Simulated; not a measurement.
# NbC: response to strain

NbC is deformed so: zz strain of +1 %. What stress and forces result, by LAPW, PAW and all-electron datasets made for the crystal?

Method: DFT PBEsol, scalar-relativistic.

**1. The starting structure**

Symmetry: Fm-3m, No. 225, cubic system. The conventional cell has a = 4.400 Å, b = 4.400 Å, c = 4.400 Å, α = 90.00°, β = 90.00°, γ = 90.00°. Nb (site symmetry m-3m) is surrounded by 6 C at 2.20 Å. Around C (site symmetry m-3m) lie 6 Nb at 2.20 Å.

As a file:

```xyz
2
Lattice="0.0000 2.2000 2.2000 2.2000 0.0000 2.2000 2.2000 2.2000 0.0000" Properties=species:S:1:pos:R:3 pbc="T T T"
Nb    0.0000    0.0000    0.0000
C     2.2000    2.2000    2.2000
```

Atoms are numbered in the order of the input: Nb1, C2.

**2. The deformed structure**

Space group Fm-3m before, I4/mmm after.

**3. LAPW, all electrons**

input.yaml reads:

```yaml
crystal:
  lattice:
    - [0.0, 2.2, 2.222]
    - [2.2, 0.0, 2.222]
    - [2.2, 2.2, 0.0]
  atoms:
    - { symbol: Nb, position: [0.0, 0.0, 0.0] }
    - { symbol: C, position: [0.5, 0.5, 0.5] }
kpoints:
  mp_grid: { grid: [14, 14, 14] }
  band_path:
    path:
      - [0.0, 0.0, 0.0]
      - [0.0, 0.5, 0.5]
      - [0.25, 0.75, 0.5]
      - [0.0, 0.5, 0.0]
      - [0.0, 0.0, 0.0]
      - [0.5, 0.5, 0.0]
      - [0.3725370062, 0.6274629938, 0.0]
      - [-0.3725370062, 0.3725370062, 0.0]
      - [0.0, 0.0, 0.0]
    npoints: 5
scf:
  occupations: { method: fermi_dirac, width: 0.08 }
hamiltonian:
  xc: pbesol
  pseudopotentials: { kind: all_electron, lapw: { basis_error: 0.00025 } }
output:
  forces: true
  stress: true
  eigenvalues: true
```

On the command line:

```console
> dft run input.yaml --threads 1 --pin off --max-ram 3072MiB --backend cpu --events-out ev --progress --plain --runs-dir out
```

The log of the run:

```text
LAPW: plane waves up to 9.515 Å⁻¹, error target 2.5e-4 eV per atom; small_component_spin mean_spin; C in spheres of 0.974 Å, 6 of its electrons in bands, Dirac shells []; Nb in spheres of 1.226 Å, 31 of its electrons in bands, Dirac shells []
Engine: dft
Pseudopotentials: kind: all_electron
Pseudopotential: Nb, LAPW, valence charge 31, Koelling and Harmon's equation, gaussian nucleus
Pseudopotential: C, LAPW, valence charge 6, Koelling and Harmon's equation, gaussian nucleus
Functional definition: PBEsol
  exchange = pbesol_x
  correlation = pbesol_c
Crystal: 2 atoms, lattice volume = 21.509 Å³
Basis set: ecut = 344.96573931271655 eV, 331 PW (Γ), exchange–correlation at level 2
Bands: 23, of which v1, the nominal top of the filled ones, is band 19 counted from 1 (18 counted from 0)
Symmetry: 16 space group operations
Space group: I4/mmm (ITA 139), of the structure as read, at distance tolerance 2.8e-5 Å
k-points: 244 of 2744
Non-local potential: Nb, projectors of the file, none
Non-local potential: C, projectors of the file, none
Initial density: superposition of atomic densities (chi_scale 0.1, normalization cell, long waves kept (reshape's long-wave potential 0.00 eV rms))
Initial wavefunctions: plane waves of lowest kinetic energy (no species holds an atomic orbital)
Functional: x = pbesol(κ = 0.804, μ = 0.12345679012345678), c = pbesol(β = 0.046)
iter 1 solved again at ethr=2.41e-2 eV; its pass at ethr=1.00e-1 eV (dr2=8.92e0 eV) is discarded
SCF iter   1: F=—  HF=-104926.336812 eV  |F-HF|=—  |Δ(HF+E_count)|=         —  Δρ=1.80e-1  dr2=8.92e0  ethr=2.41e-2  ⟨swp⟩=2.0  Hψ=35872  notcnv=0
preconditioner: auto → Kerker (q_TF=auto, 2.986 Å⁻¹)  [metal: Δε(μ)=0.006 eV  Ē_g=20.370 eV  σ=0.080 eV  W_gap=0.02  n_scr=14 (ndim 8)  ℏωp=31.0 eV  f_vac=0.000  D(μ)=0.72/eV (n_scr^D=8)]
iter 2 solved again at ethr=5.86e-4 eV; its pass at ethr=2.41e-2 eV (dr2=2.17e-1 eV) is discarded
SCF iter   2: F=—  HF=-104922.818413 eV  |F-HF|=—  |Δ(HF+E_count)|=    3.52e0  Δρ=3.19e-2  dr2=2.17e-1  ethr=5.86e-4  ⟨swp⟩=2.1  Hψ=62308  notcnv=0
automatic band count: the SCF goes on with 27 bands, as 23 were too few: the levels above may hold too much charge
SCF iter   3: F=—  HF=-104922.807869 eV  |F-HF|=—  |Δ(HF+E_count)|=         —  Δρ=3.55e-2  dr2=3.70e-1  ethr=5.86e-4  ⟨swp⟩=2.0  Hψ=19916  notcnv=0
the basis was enlarged: its passes take 231.8 KiB over the memory plan, 1 of 1 planned eigensolver slots
SCF iter   4: F=—  HF=-104922.767978 eV  |F-HF|=—  |Δ(HF+E_count)|=   3.99e-2  Δρ=5.84e-3  dr2=4.53e-3  ethr=5.86e-4  ⟨swp⟩=2.0  Hψ=18779  notcnv=0
SCF iter   5: F=—  HF=-104922.762029 eV  |F-HF|=—  |Δ(HF+E_count)|=   5.95e-3  Δρ=2.53e-3  dr2=1.38e-3  ethr=1.23e-5  ⟨swp⟩=2.0  Hψ=18276  notcnv=0
SCF iter   6: F=—  HF=-104922.761600 eV  |F-HF|=—  |Δ(HF+E_count)|=   4.29e-4  Δρ=1.14e-3  dr2=3.46e-4  ethr=3.73e-6  ⟨swp⟩=2.0  Hψ=18273  notcnv=0
SCF iter   7: F=—  HF=-104922.761541 eV  |F-HF|=—  |Δ(HF+E_count)|=   5.95e-5  Δρ=3.20e-4  dr2=2.25e-5  ethr=9.35e-7  ⟨swp⟩=2.0  Hψ=18273  notcnv=0
SCF iter   8: F=—  HF=-104922.761531 eV  |F-HF|=—  |Δ(HF+E_count)|=   9.58e-6  Δρ=6.44e-5  dr2=9.47e-7  ethr=6.08e-8  ⟨swp⟩=2.0  Hψ=18273  notcnv=0
SCF iter   9: F=—  HF=-104922.761530 eV  |F-HF|=—  |Δ(HF+E_count)|=   4.35e-7  Δρ=2.70e-5  dr2=1.84e-7  ethr=2.56e-9  ⟨swp⟩=2.0  Hψ=18273  notcnv=0
SCF iter  10: F=-104922.761530 eV  HF=-104922.761530 eV  |F-HF|=4.77e-9  |Δ(HF+E_count)|=   5.13e-8  Δρ=6.22e-6  dr2=8.78e-9  ethr=4.96e-10  ⟨swp⟩=2.0  Hψ=18273  notcnv=0
SCF 1 converged in 10 iterations: F = -104922.761530 eV  dr2 = 8.78e-9
NSCF: frozen V_eff on 41 k-points
SCF converged after 10 iterations
Free energy (F): -104922.761530 eV
Harris-Foulkes:  -104922.761530 eV  (|F-HF|=4.77e-9)
Internal energy: -104922.747561 eV  (E = F + TS)
E sigma→0 (E₀):  -104922.754546 eV
Entropy (-TS):   -0.013969 eV (-6.985 meV/atom)
Fermi energy:    21.388631 eV
--- Per-component energies (eV) ---
  E_band       = -4955.544438
  E_kinetic    = 108505.749368
  E_xc         = -3326.496171
  E_electrostatic = -210102.000758  (all electrons and nuclei)
  E_smearing   = -0.013969  (= −TS)
  E_closure    = 0.000000  (closes the sum)
  E_atoms      = -104900.971647  (free atoms, spherical and without spin; not in F)
  Σ components = -104922.761530   (vs F -104922.761530, Δ=0.00e0)
  Basis errors (estimates in eV, not in F): energy 8.8e-5 per atom: plane waves 8.3e-5 (4.7e-5 summed), levels above the bands 6.7e-93, relativity 1.1e-8, radial functions 4.9e-6, core shells 5.1e-13; eigenvalues (radial functions only) 4.5e-6; not estimated: angular momenta, meshes, grids; target (lapw.basis_error) 2.5e-4; muffin-tin radii C 0.974 Å, Nb 1.226 Å
--- Forces (eV/Å), atoms counted from 1 ---
  atom   1  Nb    -0.00000000     0.00000000     0.00000000
  atom   2  C      0.00000000     0.00000000    -0.00000000
  max |Σ_I F_I| component: 4.73e-30 eV/Å
--- Stress (GPa, compression-positive) ---
       10.242881       0.000000       0.000000
        0.000000      10.242881       0.000000
        0.000000       0.000000       3.784219
  P = ⅓ Tr σ = 8.0900 GPa (80.900 kbar)
--- Band table (eV; the first three rows and the last of 244) ---
  k-point 0: bands = ["-413.9659", "-322.1066", "-322.1025", "-322.1025", "-243.0140", "-171.9702", "-171.9702", "-171.9686", "-171.9675", "-171.9644", "-34.1919", "-9.9108", "-9.9090", "-9.9090", "7.7420", "19.8770", "19.9902", "19.9902", "21.0667", "21.1287", "21.1287", "21.6685", "21.7877", "29.4262", "31.2159", "44.1711", "44.1711"]
  k-point 1: bands = ["-413.9659", "-322.1066", "-322.1025", "-322.1025", "-243.0140", "-171.9702", "-171.9702", "-171.9686", "-171.9675", "-171.9644", "-34.1856", "-9.9616", "-9.9153", "-9.9134", "7.8802", "19.3599", "19.6609", "19.7410", "20.4511", "20.4888", "21.4450", "22.8329", "22.9464", "29.6616", "31.5507", "43.1132", "43.5729"]
  k-point 2: bands = ["-413.9659", "-322.1066", "-322.1025", "-322.1025", "-243.0140", "-171.9702", "-171.9702", "-171.9686", "-171.9675", "-171.9644", "-34.1679", "-10.1051", "-9.9295", "-9.9255", "8.2773", "18.2863", "18.6920", "18.7521", "20.6618", "20.6967", "21.8844", "24.3849", "24.5171", "30.2374", "32.4426", "41.2881", "41.9880"]
  k-point 243: bands = ["-413.9659", "-322.1066", "-322.1025", "-322.1025", "-243.0140", "-171.9702", "-171.9702", "-171.9686", "-171.9675", "-171.9644", "-34.0239", "-10.7618", "-10.2310", "-10.2310", "9.0513", "16.9290", "17.4221", "20.0877", "20.0877", "23.4691", "24.8082", "24.8082", "28.2397", "31.9012", "33.7601", "39.6442", "39.6442"]
```

Run time: 49 s. Hardware: 1 thread of Intel Xeon Platinum 8488C (Sapphire Rapids), shared host; peak memory 0.86 GiB.

Result: pressure 8.09 GPa; no gap.

**4. PAW with frozen cores**

input.yaml reads:

```yaml
crystal:
  lattice:
    - [0.0, 2.2, 2.222]
    - [2.2, 0.0, 2.222]
    - [2.2, 2.2, 0.0]
  atoms:
    - { symbol: Nb, position: [0.0, 0.0, 0.0] }
    - { symbol: C, position: [0.5, 0.5, 0.5] }
kpoints:
  mp_grid: { grid: [14, 14, 14] }
scf:
  occupations: { method: fermi_dirac, width: 0.08 }
hamiltonian:
  xc: pbesol
  pseudopotentials: { kind: paw }
output:
  forces: true
  stress: true
  eigenvalues: true
  efg: { contact_densities: true }
  write_density: true
  write_potential: true
  elf: true
  volumetric_format: npy
```

On the command line:

```console
> dft run input.yaml --threads 1 --pin off --max-ram 3072MiB --backend cpu --events-out ev --progress --plain --runs-dir out
```

The log of the run:

```text
Nb: output.efg is read without spin–orbit coupling, which moves field gradients at and beside such atoms by some per cent and up to a factor of two; PAW files take it under magnetization.noncollinear and magnetization.spin_orbit
[... 1 set-up line as earlier in the session ...]
Pseudopotentials: kind: paw
Pseudopotential: Nb, paw, valence charge 13, recommended cutoff 420 eV (normal)
Pseudopotential: C, paw, valence charge 4, recommended cutoff 420 eV (normal)
[... 3 set-up lines as earlier in the session ...]
Crystal: 2 atoms, lattice volume = 21.509 Å³
Basis set: ecut = 420 eV, 411 PW (Γ), exchange–correlation on 48×48×48 points (8 copies of the dense FFT grid, shifted against one another)
Bands: 13, of which v1, the nominal top of the filled ones, is band 9 counted from 1 (8 counted from 0)
[... 2 set-up lines as earlier in the session ...]
k-points: 244 of 2744
Non-local potential: Nb, projectors of the file, l = 0: 3, l = 1: 2, l = 2: 2, l = 3: 1
Non-local potential: C, projectors of the file, l = 0: 2, l = 1: 2, l = 2: 1
PAW form: soft (Blöchl's): semilocal exchange-correlation on the pseudo side does not see the compensation charge
PAW frozen core: Nb, regenerated for the run's functional, and the local potential with it (the file was generated under x = pbe(κ = 0.804, μ = 0.2195149727645171), c = pbe(β = 0.06672455060314922))
PAW frozen core: C, regenerated for the run's functional, and the local potential with it (the file was generated under x = pbe(κ = 0.804, μ = 0.2195149727645171), c = pbe(β = 0.06672455060314922))
PAW one-centre angular grid: Nb, 590 points (default); XC on 64 Gauss nodes
PAW one-centre angular grid: C, 110 points (default); XC on 64 Gauss nodes
Initial density: superposition of atomic densities (neutral atoms: chi_scale 0, normalization atom), corrected by the library's trained network
Initial wavefunctions: pseudopotential atomic-orbital guess
[... 1 set-up line as earlier in the session ...]
SCF iter   1: F=—  HF=-4743.380348 eV  |F-HF|=—  |Δ(HF+E_count)|=         —  Δρ=6.12e-3  dr2=7.87e-3  ethr=1.77e-3  ⟨swp⟩=5.1  Hψ=37913  notcnv=0  defer=33
automatic band count: the SCF goes on with 17 bands, as 13 were too few: the levels above may hold too much charge
preconditioner: auto → none  [metal: Δε(μ)=0.026 eV  Ē_g=14.351 eV  σ=0.080 eV  W_gap=0.08  n_scr=8 (ndim 8)  ℏωp=24.0 eV  f_vac=0.000  D(μ)=0.65/eV (n_scr^D=0)  sad-step TF]
SCF iter   2: F=—  HF=-4743.379076 eV  |F-HF|=—  |Δ(HF+E_count)|=   1.27e-3  Δρ=4.04e-3  dr2=3.74e-3  ethr=4.63e-5  ⟨swp⟩=1.0  Hψ=6100  notcnv=0  defer=48
SCF iter   3: F=—  HF=-4743.378172 eV  |F-HF|=—  |Δ(HF+E_count)|=   9.04e-4  Δρ=4.90e-4  dr2=3.68e-5  ethr=2.20e-5  ⟨swp⟩=1.9  Hψ=4125  notcnv=0  defer=49
SCF iter   4: F=—  HF=-4743.378160 eV  |F-HF|=—  |Δ(HF+E_count)|=   1.19e-5  Δρ=9.58e-5  dr2=1.35e-6  ethr=2.16e-7  ⟨swp⟩=2.7  Hψ=5641  notcnv=0  defer=49
iter 5 did not close the SCF: its close was put off for the readings that it lacked (scf_convergence_deferred on its scf_iter line)
SCF iter   5: F=-4743.378160 eV  HF=-4743.378160 eV  |F-HF|=1.24e-8  |Δ(HF+E_count)|=   1.04e-7  Δρ=1.12e-5  dr2=1.92e-8  ethr=7.93e-9  ⟨swp⟩=1.7  Hψ=3917  notcnv=0  defer=49
SCF iter   6: F=-4743.378160 eV  HF=-4743.378160 eV  |F-HF|=4.27e-11  |Δ(HF+E_count)|=   6.73e-9  Δρ=1.20e-6  dr2=1.26e-10  ethr=1.13e-10  ⟨swp⟩=7.9  Hψ=22024  notcnv=0
SCF 1 converged in 6 iterations: F = -4743.378160 eV  dr2 = 1.26e-10
SCF converged after 6 iterations
Free energy (F): -4743.378160 eV
Harris-Foulkes:  -4743.378160 eV  (|F-HF|=4.27e-11)
Internal energy: -4743.364181 eV  (E = F + TS)
E sigma→0 (E₀):  -4743.371171 eV
Entropy (-TS):   -0.013979 eV (-6.989 meV/atom)
Fermi energy:    19.502053 eV
--- Per-component energies (eV) ---
  E_band       = -21.366334
  E_kinetic    = 487.230074
  E_local      = -678.477487  (includes V_loc(G=0)·N_el)
  E_nonlocal   = 145.825186
  E_hartree    = 206.631683
  E_xc         = -224.645260
  E_vxc        = -275.094396  (∫ρ·V_xc dr)
  E_paw        = -3112.004572  (= ΣΔE_a)
  E_vpaw       = -114.112927  (= ΣTr[D̂ρ^β])
  E_aug_tail   = 0.000017  (compensation charges beyond the density's cutoff)
  E_ewald      = -1568.133632
  E_core_change = 0.209809  (= ΣΔE_core)
  E_smearing   = -0.013979  (= −TS)
  E_closure    = 0.000000  (closes the sum)
  Σ components = -4743.378160   (vs F -4743.378160, Δ=0.00e0)
--- Forces (eV/Å), atoms counted from 1 ---
  atom   1  Nb    -0.00000000     0.00000000     0.00000000
  atom   2  C      0.00000000     0.00000000     0.00000000
  max |Σ_I F_I| component: 6.31e-30 eV/Å
--- Stress (GPa, compression-positive) ---
       10.298205       0.000000       0.000000
        0.000000      10.298205       0.000000
        0.000000       0.000000       3.832634
  P = ⅓ Tr σ = 8.1430 GPa (81.430 kbar)
--- PAW observables at the nuclei: V_zz in 10²¹ V/m², potentials from the cell's mean, atoms counted from 1 ---
  atom   1  Nb V_zz =    +1.910751   η = 0.0000   by run symmetry: allowed
            electrostatic potential = -6145.364498 V   contact ρ = 540033.490346 e/Å³
  atom   2  C  V_zz =    +0.160544   η = 0.0000   by run symmetry: allowed
            electrostatic potential = -427.139226 V   contact ρ = 862.155629 e/Å³
--- Band table (eV; the first three rows and the last of 244) ---
  k-point 0: bands = ["-36.0778", "-11.8009", "-11.7992", "-11.7992", "5.8552", "17.9910", "18.1041", "18.1041", "19.1814", "19.2435", "19.2435", "19.7844", "19.9037", "27.5252", "29.3254", "42.2792", "42.2792"]
  k-point 1: bands = ["-36.0715", "-11.8518", "-11.8054", "-11.8035", "5.9934", "17.4738", "17.7752", "17.8553", "18.5657", "18.6035", "19.5594", "20.9482", "21.0618", "27.7611", "29.6599", "41.2209", "41.6819"]
  k-point 2: bands = ["-36.0538", "-11.9952", "-11.8195", "-11.8155", "6.3907", "16.4001", "16.8063", "16.8664", "18.7759", "18.8107", "19.9989", "22.4997", "22.6320", "28.3378", "30.5515", "39.3947", "40.0974"]
  k-point 243: bands = ["-35.9096", "-12.6514", "-12.1210", "-12.1210", "7.1659", "15.0445", "15.5351", "18.2009", "18.2009", "21.5844", "22.9197", "22.9197", "26.3496", "30.0121", "31.8713", "37.7520", "37.7520"]
```

It took 8 s on 1 thread of Intel Xeon Platinum 8488C (Sapphire Rapids), shared host; peak memory 0.45 GiB.

Read from it: pressure 8.14 GPa; no gap; Vzz Nb1 1.91 (η = 0.00), C2 0.16 (η = 0.00) (10²¹ V/m²).

The fields are shown in the conventional cell of this run's space group, carried over from its grid by interpolation.

Density in a lattice plane of the grid's cell (edges 3.11 and 4.44 Å, at 0.000 of the third edge), which holds Nb and C.

Ten even steps from ' ' (0.15 e/Å³) to '@' (5.15 e/Å³):
```
@@@@@@**::              ::**@@@@
@@%%**--..              ..--**%%
++==--..                  ..--==
::....                      ....
                                
..                              
......                      ....
::::::..                  ..::::
----::....              ....::--
----::::..              ..::::--
----::....              ....::--
::::::..                  ..::::
......                      ....
..                              
                                
::....                      ....
++==--..                  ..--==
@@%%**--..              ..--**%%
@@@@@@**::              ::**@@@@
%%@@@@**--..          ..--**@@@@
```
Columns run along the first of these edges and rows up along the second, over one cell in 16 and 20 even steps from the bottom left corner. Atoms in the plane (fractional): Nb at (0.00, 0.00), C at (0.00, 0.50).

ELF in the same plane.

Ten even steps from ' ' (0.01) to '@' (0.78):
```
==**@@@@##--..::--::..--##@@@@**
%%@@@@%%++::..::::::..::++%%@@@@
%%%%##++::....::::::....::++##%%
++++==::......::::::......::==++
--------::::::::::::::::::------
####****++==--::::::--==++****##
@@@@@@@@%%**==::::::==**%%@@@@@@
##%%@@@@@@##++--::--++##@@@@@@%%
..--##@@@@%%++------++%%@@@@##--
  ..**@@@@%%++------++%%@@@@**..
..--##@@@@%%++------++%%@@@@##--
##%%@@@@@@##++--::--++##@@@@@@%%
@@@@@@@@%%**==::::::==**%%@@@@@@
####****++==--::::::--==++****##
--------::::::::::::::::::------
++++==::......::::::......::==++
%%%%##++::....::::::....::++##%%
%%@@@@%%++::..::::::..::++%%@@@@
==**@@@@##--..::--::..--##@@@@**
  --%%@@%%--..::--::..--%%@@%%--
```
Columns run along the first of these edges and rows up along the second, over one cell in 16 and 20 even steps from the bottom left corner. Atoms in the plane (fractional): Nb at (0.00, 0.00), C at (0.00, 0.50).

Both are smooth fields of the valence electrons: close to the nuclei they are not physical.

Maxima of ELF outside the ion cores: 0.78 in the shell around C, 0.7 Å from C; 0.78 beside C, off the lines to its neighbours, 0.8 Å from C.

[end of part 1 of 2]
